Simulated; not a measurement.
**TiO: N on a O site**

Aim: put N on a O site into a supercell of TiO (C2/m host), relax it, and see where its spin, its levels and any extra charge sit.

Program: an electronic-structure code. Level of theory: DFT PBE, scalar-relativistic, plane waves, PAW. These are calculated values, not measurements.

### Step 1. The structure to begin with

The structure is monoclinic, space group C2/m (No. 12). Conventional cell: a = 9.340 Å, b = 4.142 Å, c = 5.855 Å, α = 90.00°, β = 107.53°, γ = 90.00°. Ti (site symmetry 2/m) is surrounded by 4 O at 2.03 to 2.23 Å. Ti (site symmetry m) has 5 O at 1.95 to 2.17 Å in its first shell of neighbours. Around Ti (site symmetry m) lie 5 O at 2.07 to 2.11 Å. O (site symmetry m) has 5 Ti at 1.95 to 2.23 Å in its first shell of neighbours. Around O (site symmetry m) lie 5 Ti at 2.03 to 2.17 Å. O (site symmetry 2/m) is surrounded by 4 Ti at 2.04 to 2.07 Å.

As a file:

```cif
data_structure
_symmetry_space_group_name_H-M 'C2/m'
_symmetry_Int_Tables_number 12
_cell_length_a 9.3400
_cell_length_b 4.1420
_cell_length_c 5.8550
_cell_angle_alpha 90.000
_cell_angle_beta 107.530
_cell_angle_gamma 90.000
_cell_volume 215.99
loop_
_atom_site_label
_atom_site_type_symbol
_atom_site_symmetry_multiplicity
_atom_site_Wyckoff_symbol
_atom_site_fract_x
_atom_site_fract_y
_atom_site_fract_z
_atom_site_occupancy
Ti1 Ti 2 c 0.00000 0.00000 0.50000 1
Ti2 Ti 4 i 0.33600 0.00000 0.16400 1
Ti3 Ti 4 i 0.34000 0.00000 0.66660 1
O1 O 4 i 0.18100 0.00000 0.32400 1
O2 O 4 i 0.16500 0.00000 0.81900 1
O3 O 2 b 0.00000 0.50000 0.00000 1
```

The runs take a perfect supercell of 40 atoms; the defect goes to fractional position (0.071, 0.071, 0.181).

### Step 2. The perfect supercell

input.yaml

```yaml
crystal:
  lattice:
    - [-1.763556, 4.142, 5.58309]
    - [-1.763556, -4.142, 5.58309]
    - [7.576444, 0.0, 5.58309]
  atoms:
    - { symbol: Ti, position: [0.25, 0.25, 0.0] }
    - { symbol: Ti, position: [0.75, 0.75, 0.0] }
    - { symbol: Ti, position: [0.25, 0.75, 0.5] }
    - { symbol: Ti, position: [0.75, 0.25, 0.5] }
    - { symbol: Ti, position: [0.914, 0.914, 0.336] }
    - { symbol: Ti, position: [0.414, 0.414, 0.336] }
    - { symbol: Ti, position: [0.914, 0.414, 0.836] }
    - { symbol: Ti, position: [0.414, 0.914, 0.836] }
    - { symbol: Ti, position: [0.086, 0.086, 0.664] }
    - { symbol: Ti, position: [0.586, 0.586, 0.664] }
    - { symbol: Ti, position: [0.086, 0.586, 0.164] }
    - { symbol: Ti, position: [0.586, 0.086, 0.164] }
    - { symbol: Ti, position: [0.1633, 0.1633, 0.34] }
    - { symbol: Ti, position: [0.6633, 0.6633, 0.34] }
    - { symbol: Ti, position: [0.1633, 0.6633, 0.84] }
    - { symbol: Ti, position: [0.6633, 0.1633, 0.84] }
    - { symbol: Ti, position: [0.8367, 0.8367, 0.66] }
    - { symbol: Ti, position: [0.3367, 0.3367, 0.66] }
    - { symbol: Ti, position: [0.8367, 0.3367, 0.16] }
    - { symbol: Ti, position: [0.3367, 0.8367, 0.16] }
    - { symbol: O, position: [0.0715, 0.0715, 0.181] }
    - { symbol: O, position: [0.5715, 0.5715, 0.181] }
    - { symbol: O, position: [0.0715, 0.5715, 0.681] }
    - { symbol: O, position: [0.5715, 0.0715, 0.681] }
    - { symbol: O, position: [0.9285, 0.9285, 0.819] }
    - { symbol: O, position: [0.4285, 0.4285, 0.819] }
    - { symbol: O, position: [0.9285, 0.4285, 0.319] }
    - { symbol: O, position: [0.4285, 0.9285, 0.319] }
    - { symbol: O, position: [0.327, 0.327, 0.165] }
    - { symbol: O, position: [0.827, 0.827, 0.165] }
    - { symbol: O, position: [0.327, 0.827, 0.665] }
    - { symbol: O, position: [0.827, 0.327, 0.665] }
    - { symbol: O, position: [0.673, 0.673, 0.835] }
    - { symbol: O, position: [0.173, 0.173, 0.835] }
    - { symbol: O, position: [0.673, 0.173, 0.335] }
    - { symbol: O, position: [0.173, 0.673, 0.335] }
    - { symbol: O, position: [0.75, 0.75, 0.5] }
    - { symbol: O, position: [0.25, 0.25, 0.5] }
    - { symbol: O, position: [0.75, 0.25, 0.0] }
    - { symbol: O, position: [0.25, 0.75, 0.0] }
basis:
  ecutwfc: 420
  fft_grid_basis: typed
kpoints:
  mp_grid: { grid: [2, 2, 2] }
hamiltonian:
  xc: pbe
  pseudopotentials: { kind: paw }
scf:
  occupations: { method: gaussian, width: 0.05 }
output:
  forces: true
  stress: false
  eigenvalues: true
  bader: false
  write_density: true
  volumetric_format: npy
```

Started as:

```console
dft run input.yaml --threads 4 --pin off --max-ram 10240MiB --backend cpu --events-out ev --progress --plain --runs-dir out
```

The log of the run, cut to the lines that bear on the results:

```text
Warning: RAYON_NUM_THREADS=4 ignored (pool sized by the plan → 4); use --threads N
[...]
Pseudopotentials: kind: paw
Pseudopotential: Ti, paw, valence charge 12, recommended cutoff 420 eV (normal), Ti.paw
Pseudopotential: O, paw, valence charge 6, recommended cutoff 420 eV (normal), O.paw
Functional definition: PBE
[...]
Crystal: 40 atoms, lattice volume = 431.978 Å³
Basis set: ecut = 420 eV, 8403 PW (Γ), exchange–correlation on 96×96×128 points (8 copies of the dense FFT grid, shifted against one another)
Bands: 220, of which v1, the nominal top of the filled ones, is band 180 counted from 1 (179 counted from 0)
Symmetry: 16 space group operations
Space group: C2/m (ITA 12), of the structure as read, at distance tolerance 7.6e-5 Å
[...]
SCF converged after 8 iterations
Free energy (F): -61391.401872 eV
[...]
E sigma→0 (E₀):  -61391.388606 eV
Entropy (-TS):   -0.026533 eV (-0.663 meV/atom)
Fermi energy:    14.666011 eV
[...]
--- Forces (eV/Å), atoms counted from 1 ---
  atom   1  Ti     0.00000000    -0.00000000     0.00000000
  atom   2  Ti    -0.00000000    -0.00000000     0.00000000
  atom   3  Ti     0.00000000    -0.00000000     0.00000000
  atom   4  Ti     0.00000000    -0.00000000     0.00000000
  atom   5  Ti     1.12064716    -0.00000000    -0.28972200
  atom   6  Ti     1.12064716    -0.00000000    -0.28972200
  atom   7  Ti     1.12064716    -0.00000000    -0.28972200
  atom   8  Ti     1.12064716    -0.00000000    -0.28972200
[...]
--- Band table (eV; the first three rows and the last of 6) ---
[...]
```

It took 3.6 s on 4 threads of AMD EPYC 9R45 (Zen 5), shared host; peak memory 2.3 GiB.

### Step 3. Relaxing the defect cell

Atoms within 3.2 Å of the site are nudged at random by about 0.03 Å, and the nearest get small starting moments, so that symmetry and spin can break.

input.yaml

```yaml
crystal:
  lattice:
    - [-1.763556, 4.142, 5.58309]
    - [-1.763556, -4.142, 5.58309]
    - [7.576444, 0.0, 5.58309]
  atoms:
    - { symbol: Ti, position: [0.2413251861, 0.2548370689, 0.0053617225] }
    - { symbol: Ti, position: [0.75, 0.75, 0.0] }
    - { symbol: Ti, position: [0.25, 0.75, 0.5] }
    - { symbol: Ti, position: [0.75, 0.25, 0.5] }
    - { symbol: Ti, position: [0.91019087, 0.9069708214, 0.3325217718], spin: 0.5 }
    - { symbol: Ti, position: [0.414, 0.414, 0.336] }
    - { symbol: Ti, position: [0.914, 0.414, 0.836] }
    - { symbol: Ti, position: [0.414, 0.914, 0.836] }
    - { symbol: Ti, position: [0.086, 0.086, 0.664] }
    - { symbol: Ti, position: [0.586, 0.586, 0.664] }
    - { symbol: Ti, position: [0.086, 0.586, 0.164] }
    - { symbol: Ti, position: [0.586, 0.086, 0.164] }
    - { symbol: Ti, position: [0.1643742672, 0.1697920792, 0.3381793762], spin: 0.5 }
    - { symbol: Ti, position: [0.6633, 0.6633, 0.34] }
    - { symbol: Ti, position: [0.1633, 0.6633, 0.84] }
    - { symbol: Ti, position: [0.6633, 0.1633, 0.84] }
    - { symbol: Ti, position: [0.8367, 0.8367, 0.66] }
    - { symbol: Ti, position: [0.3367, 0.3367, 0.66] }
    - { symbol: Ti, position: [0.8349991598, 0.3365792972, 0.1639011138], spin: 0.5 }
    - { symbol: Ti, position: [0.3327590096, 0.8346417948, 0.1624344246], spin: 0.5 }
    - { symbol: "N", position: [0.0723253751, 0.0715499494, 0.1786107141], spin: 0.5 }
    - { symbol: O, position: [0.5715, 0.5715, 0.181] }
    - { symbol: O, position: [0.0715, 0.5715, 0.681] }
    - { symbol: O, position: [0.5715, 0.0715, 0.681] }
    - { symbol: O, position: [0.9285, 0.9285, 0.819] }
    - { symbol: O, position: [0.4285, 0.4285, 0.819] }
    - { symbol: O, position: [0.9271853757, 0.4320152579, 0.3190675984] }
    - { symbol: O, position: [0.4333337834, 0.927645205, 0.3137206021] }
    - { symbol: O, position: [0.3320322094, 0.3205978544, 0.1675272253] }
    - { symbol: O, position: [0.8319950284, 0.8275480375, 0.1645594768] }
    - { symbol: O, position: [0.327, 0.827, 0.665] }
    - { symbol: O, position: [0.827, 0.327, 0.665] }
    - { symbol: O, position: [0.673, 0.673, 0.835] }
    - { symbol: O, position: [0.1754682607, 0.1763848663, 0.8342998529] }
    - { symbol: O, position: [0.6762070302, 0.1714735371, 0.3330006152] }
    - { symbol: O, position: [0.1754827016, 0.6743565829, 0.3353594451] }
    - { symbol: O, position: [0.75, 0.75, 0.5] }
    - { symbol: O, position: [0.25, 0.25, 0.5] }
    - { symbol: O, position: [0.750424277, 0.2475935634, 0.0024757552] }
    - { symbol: O, position: [0.2410380262, 0.7533093803, -0.0020665508] }
magnetization:
  spin_polarized: true
basis:
  ecutwfc: 420
  fft_grid_basis: typed
kpoints:
  mp_grid: { grid: [2, 2, 2] }
hamiltonian:
  xc: pbe
  pseudopotentials: { kind: paw }
scf:
  occupations: { method: gaussian, width: 0.05 }
output:
  forces: true
  stress: false
  eigenvalues: false
  bader: false
  write_density: false
  volumetric_format: npy
  populations: true
relax:
  adjacent_minimum: "off"
  max_steps: 30
  f_tol: 0.05
```

Started as:

```console
dft run input.yaml --threads 4 --pin off --max-ram 10240MiB --backend cpu --events-out ev --progress --plain --runs-dir out
```

The log of the run:

```text
settings of this run that can trade accuracy for cost: output.eigenvalues: false. Do not mix this run's numbers with those of runs without the same settings; the input reference describes each key
Warning: RAYON_NUM_THREADS=4 ignored (pool sized by the plan → 4); use --threads N
Engine: dft, x86_64-unknown-linux-gnu
[... 2 set-up lines as earlier in the session ...]
Pseudopotential: N, paw, valence charge 5, recommended cutoff 420 eV (normal), N.paw
[... 2 set-up lines as earlier in the session ...]
  parameter kappa = 0.804
  parameter beta = 0.06672455060314922
  exchange = pbe_x(kappa = kappa, mu = beta*pi^2/3)
  correlation = pbe_c(beta = beta)
Crystal: 40 atoms, lattice volume = 431.978 Å³
Basis set: ecut = 420 eV, 8403 PW (Γ), exchange–correlation on 96×96×128 points (8 copies of the dense FFT grid, shifted against one another)
Bands: 221, of which v1, the nominal top of the filled ones, is band 180 counted from 1 (179 counted from 0)
Symmetry: 1 space group operations
Space group: P1 (ITA 1), of the structure as read, at distance tolerance 7.6e-5 Å
Magnetic group: BNS 1.1 (UNI 1), of the structure as read, at distance tolerance 7.6e-5 Å
k-points: 8
Non-local potential: Ti, projectors of the file, l = 0: 3, l = 1: 2, l = 2: 3, l = 3: 1
Non-local potential: N, projectors of the file, l = 0: 2, l = 1: 2, l = 2: 1
Non-local potential: O, projectors of the file, l = 0: 2, l = 1: 2, l = 2: 1
PAW form: soft (Blöchl's): semilocal exchange-correlation on the pseudo side does not see the compensation charge
PAW one-centre angular grid: Ti, 590 points (default); XC on 64 Gauss nodes
PAW one-centre angular grid: N, 110 points (default); XC on 64 Gauss nodes
PAW one-centre angular grid: O, 110 points (default); XC on 64 Gauss nodes
Initial density: superposition of atomic densities (chi_scale 0.1, normalization cell, long waves kept (reshape's long-wave potential 0.24 eV rms))
Starting moments: Σ|m| = 2.5 μB on 5 of 40 sites
Initial wavefunctions: pseudopotential atomic-orbital guess
Functional: x = pbe(κ = 0.804, μ = 0.2195149727645171), c = pbe(β = 0.06672455060314922)
SCF iter   1: F=—  HF=-61227.983517 eV  |F-HF|=—  |Δ(HF+E_count)|=         —  Δρ=7.78e-2 (↑7.74e-2 ↓7.78e-2)  dr2=2.21e2  dr2_m=2.68e-1  M=0.972 μB ∫|m|=1.366 μB  β_m=0.30  ethr=3.10e-3  ⟨swp⟩=6.0  Hψ=13766  notcnv=0  defer=11
Mixer restart at iter 1: flushing history
preconditioner: auto → Kerker (q_TF=auto, 2.645 Å⁻¹)  [metal: Δε(μ)=0.012 eV  Ē_g=8.403 eV  σ=0.050 eV  W_gap=0.13  n_scr=134 (ndim 8)  ℏωp=25.2 eV  f_vac=0.000  D(μ)=20.02/eV (n_scr^D=180)]
spin=Collinear: Kerker preconditioning applied to the charge; magnetization (m = ρ↑ − ρ↓) channel mixes plain (no charge-response kernel on spin).
SCF iter   2: F=—  HF=-61213.113977 eV  |F-HF|=—  |Δ(HF+E_count)|=    1.49e1  Δρ=3.45e-2 (↑3.18e-2 ↓3.45e-2)  dr2=3.75e1  dr2_m=1.34e-1  M=0.774 μB ∫|m|=1.254 μB  β_m=0.30  ethr=3.10e-3  ⟨swp⟩=3.2  Hψ=6995  notcnv=0  defer=504
SCF iter   3: F=—  HF=-61212.271382 eV  |F-HF|=—  |Δ(HF+E_count)|=   8.43e-1  Δρ=2.16e-2 (↑1.88e-2 ↓2.16e-2)  dr2=2.60e1  dr2_m=8.00e-2  M=0.764 μB ∫|m|=1.186 μB  β_m=0.45  ethr=3.10e-3  ⟨swp⟩=2.4  Hψ=5960  notcnv=0  defer=501
SCF iter   4: F=—  HF=-61211.244149 eV  |F-HF|=—  |Δ(HF+E_count)|=    1.03e0  Δρ=1.33e-2 (↑1.23e-2 ↓1.33e-2)  dr2=1.35e1  dr2_m=2.47e-2  M=0.486 μB ∫|m|=0.966 μB  β_m=0.53  ethr=3.10e-3  ⟨swp⟩=2.4  Hψ=4999  notcnv=0  defer=501
SCF iter   5: F=—  HF=-61207.538992 eV  |F-HF|=—  |Δ(HF+E_count)|=    3.71e0  Δρ=1.14e-2 (↑1.14e-2 ↓1.12e-2)  dr2=3.66e0  dr2_m=3.65e-3  M=0.201 μB ∫|m|=0.633 μB  β_m=0.53  ethr=3.10e-3  ⟨swp⟩=2.6  Hψ=5546  notcnv=0  defer=514
SCF iter   6: F=—  HF=-61207.779275 eV  |F-HF|=—  |Δ(HF+E_count)|=   2.40e-1  Δρ=6.91e-3 (↑6.91e-3 ↓6.69e-3)  dr2=1.45e0  dr2_m=3.37e-3  M=0.086 μB ∫|m|=0.519 μB  β_m=0.61  ethr=1.02e-3  ⟨swp⟩=2.3  Hψ=4701  notcnv=0  defer=516
[... 102 lines left out ...]
    - { symbol: Ti, position: [0.4173012322232198, 0.9176237115385082, 0.8386595085235968] }
    - { symbol: Ti, position: [0.0831671352419478, 0.08324942531432994, 0.6595295962033689] }
    - { symbol: Ti, position: [0.5825943295358618, 0.5827412632544064, 0.6614503722646752] }
    - { symbol: Ti, position: [0.08342791842677205, 0.5821271253284352, 0.16220130641636019] }
    - { symbol: Ti, position: [0.5819035096898999, 0.08368363968993442, 0.1621861470656339] }
    - { symbol: Ti, position: [0.16340211058429172, 0.16344655686200638, 0.34640013663093794] }
    - { symbol: Ti, position: [0.6607598429511539, 0.6610036474611265, 0.35408853290555103] }
    - { symbol: Ti, position: [0.1610817713729248, 0.6614139395169862, 0.8528082814660845] }
    - { symbol: Ti, position: [0.661276426983628, 0.1612066325424263, 0.8527845448390003] }
    - { symbol: Ti, position: [0.8371269052245847, 0.8372817110052967, 0.6477204857246678] }
    - { symbol: Ti, position: [0.33854263138219176, 0.33862745385107434, 0.6472603787800992] }
    - { symbol: Ti, position: [0.8409675681170811, 0.3298311006144189, 0.1506592395518806] }
    - { symbol: Ti, position: [0.329675184714368, 0.8411773708285275, 0.15069085492490306] }
    - { symbol: N, position: [0.08771938647293248, 0.08784230631320669, 0.1710379938226257] }
    - { symbol: O, position: [0.5868319026605663, 0.5870053799233274, 0.17505346700534657] }
    - { symbol: O, position: [0.08645652073049576, 0.5867459453211648, 0.6725220750549528] }
    - { symbol: O, position: [0.5866171598947951, 0.08657551710804706, 0.672506089147601] }
    - { symbol: O, position: [0.9133854821890548, 0.9135320611008857, 0.826522932563976] }
    - { symbol: O, position: [0.41363256440363916, 0.41375356803931207, 0.8262501434552751] }
    - { symbol: O, position: [0.9122448547588431, 0.41525142550181643, 0.3285199682235054] }
    - { symbol: O, position: [0.4151394881744495, 0.9123995004811605, 0.32853705601055105] }
    - { symbol: O, position: [0.33198543175604633, 0.3322395364287628, 0.17329955077371753] }
    - { symbol: O, position: [0.8274619791991061, 0.8277038385202662, 0.1732200392200285] }
    - { symbol: O, position: [0.3281599165739964, 0.8292128912053642, 0.6736777977326178] }
    - { symbol: O, position: [0.829093034292947, 0.3282654655731288, 0.6736799012518628] }
    - { symbol: O, position: [0.6705961164558298, 0.6708135408690434, 0.827681146649737] }
    - { symbol: O, position: [0.1712994093193682, 0.17146842308918203, 0.824553197215392] }
    - { symbol: O, position: [0.6693430393912877, 0.17045416662560547, 0.3277703548556562] }
    - { symbol: O, position: [0.17039751882608267, 0.6694427542941067, 0.32773382683695007] }
    - { symbol: O, position: [0.7504398734335577, 0.7504143871483734, 0.4995690699022368] }
    - { symbol: O, position: [0.2501558421615725, 0.25044851687111713, 0.4992616978821001] }
    - { symbol: O, position: [0.7473337193686356, 0.251812862113976, -0.000253311323531874] }
    - { symbol: O, position: [0.25159787004109224, 0.7475389105917617, -0.00020276315538092504] }
--- Löwdin populations: 40 sites ---
  site symbol       q [e]    m [muB]
     0     Ti     11.3883     0.0000
     1     Ti     11.3819     0.0000
     2     Ti     11.3811     0.0000
     3     Ti     11.3810     0.0000
     4     Ti     11.1903     0.0000
     5     Ti     11.1790    -0.0000
     6     Ti     11.1742    -0.0000
     7     Ti     11.1742    -0.0000
     8     Ti     11.1704     0.0000
     9     Ti     11.1783    -0.0000
    10     Ti     11.1751    -0.0000
    11     Ti     11.1754     0.0000
    12     Ti     11.1957     0.0000
    13     Ti     11.1889    -0.0000
    14     Ti     11.1943     0.0000
    15     Ti     11.1943     0.0000
    16     Ti     11.1905     0.0000
    17     Ti     11.1921    -0.0000
    18     Ti     11.1978     0.0000
    19     Ti     11.1977     0.0000
    20      N      5.7649    -0.0000
    21      O      6.7095     0.0000
    22      O      6.6894     0.0000
    23      O      6.6894    -0.0000
    24      O      6.6944    -0.0000
    25      O      6.6955     0.0000
    26      O      6.6848     0.0000
    27      O      6.6846    -0.0000
    28      O      6.6813     0.0000
    29      O      6.6868     0.0000
    30      O      6.6919     0.0000
    31      O      6.6919     0.0000
    32      O      6.6904     0.0000
    33      O      6.6901    -0.0000
    34      O      6.6797     0.0000
    35      O      6.6797     0.0000
    36      O      6.6648    -0.0000
    37      O      6.6625     0.0000
    38      O      6.6484    -0.0000
    39      O      6.6485    -0.0000
  spilling = 0.004933 (of n_electrons = 359.000000)
settings of this run that can trade accuracy for cost: output.eigenvalues: false. Do not mix this run's numbers with those of runs without the same settings; the input reference describes each key
```

It took 77 s on 4 threads of AMD EPYC 9R45 (Zen 5), shared host; peak memory 2.9 GiB.

```
step  energy from step 1 (eV)  largest force component (eV/Å)
   1                    0.000                           2.405
   2                   -1.506                           1.534
   3                   -2.312                           0.605
   4                   -2.390                           0.076
   5                   -2.393                           0.019
```

[end of part 1 of 3]
